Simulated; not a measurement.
Here is a calculation.

input.yaml

```yaml
crystal:
  lattice:
    - [-2.1015, 2.1015, 4.8815]
    - [2.1015, -2.1015, 4.8815]
    - [2.1015, 2.1015, -4.8815]
  atoms:
    - { symbol: Yb, position: [0.0, 0.0, 0.0], spin: 1.2666666667 }
    - { symbol: Ru, position: [0.25, 0.75, 0.5], spin: 1.2666666667 }
    - { symbol: Ru, position: [0.75, 0.25, 0.5], spin: 1.2666666667 }
    - { symbol: Ge, position: [0.625, 0.625, 0.0] }
    - { symbol: Ge, position: [0.375, 0.375, 0.0] }
hamiltonian:
  xc: pbesol
  pseudopotentials: { kind: paw }
magnetization:
  spin_polarized: true
  initial_magnetization: 3.8
  spin_locking: { lock_magnetization: hard }
kpoints:
  mp_grid: { grid: [8, 8, 8] }
scf:
  occupations: { method: fermi_dirac, width: 0.05 }
  lower_state_search: "off"
output:
  forces: true
  stress: true
  eigenvalues: true
```

Potentials or basis: built-in PAW.

Launch:

```sh
$ dft run input.yaml --threads 2 --pin off --max-ram 5632MiB --backend cpu --events-out ev --progress --plain --runs-dir out
```

(1) Predict the largest force.

(2) Predict the pressure.

Results:

(1) 0.512 eV/Å.

(2) 3.6 GPa.

Caveat: spin-orbit coupling is left out, which moves the levels of the heavy elements; the cell's inner coordinates are idealised or old, which leaves forces on the atoms; the total moment is fixed, so each spin has its own Fermi level; without U or exact exchange the f levels are misplaced, which can close gaps and shift moments and volumes; the PAW data sets come from PBE, with cores solved anew for the run's functional, which leaves a small shift of forces and pressure; the thresholds are loose for stress.

Run time: the PBEsol single point behind this (5 atoms in its input) took 35 s of wall time on 2 threads of Arm Neoverse V1, with a peak memory of 0.68 GiB. The host was shared with other jobs. The program was a development build.
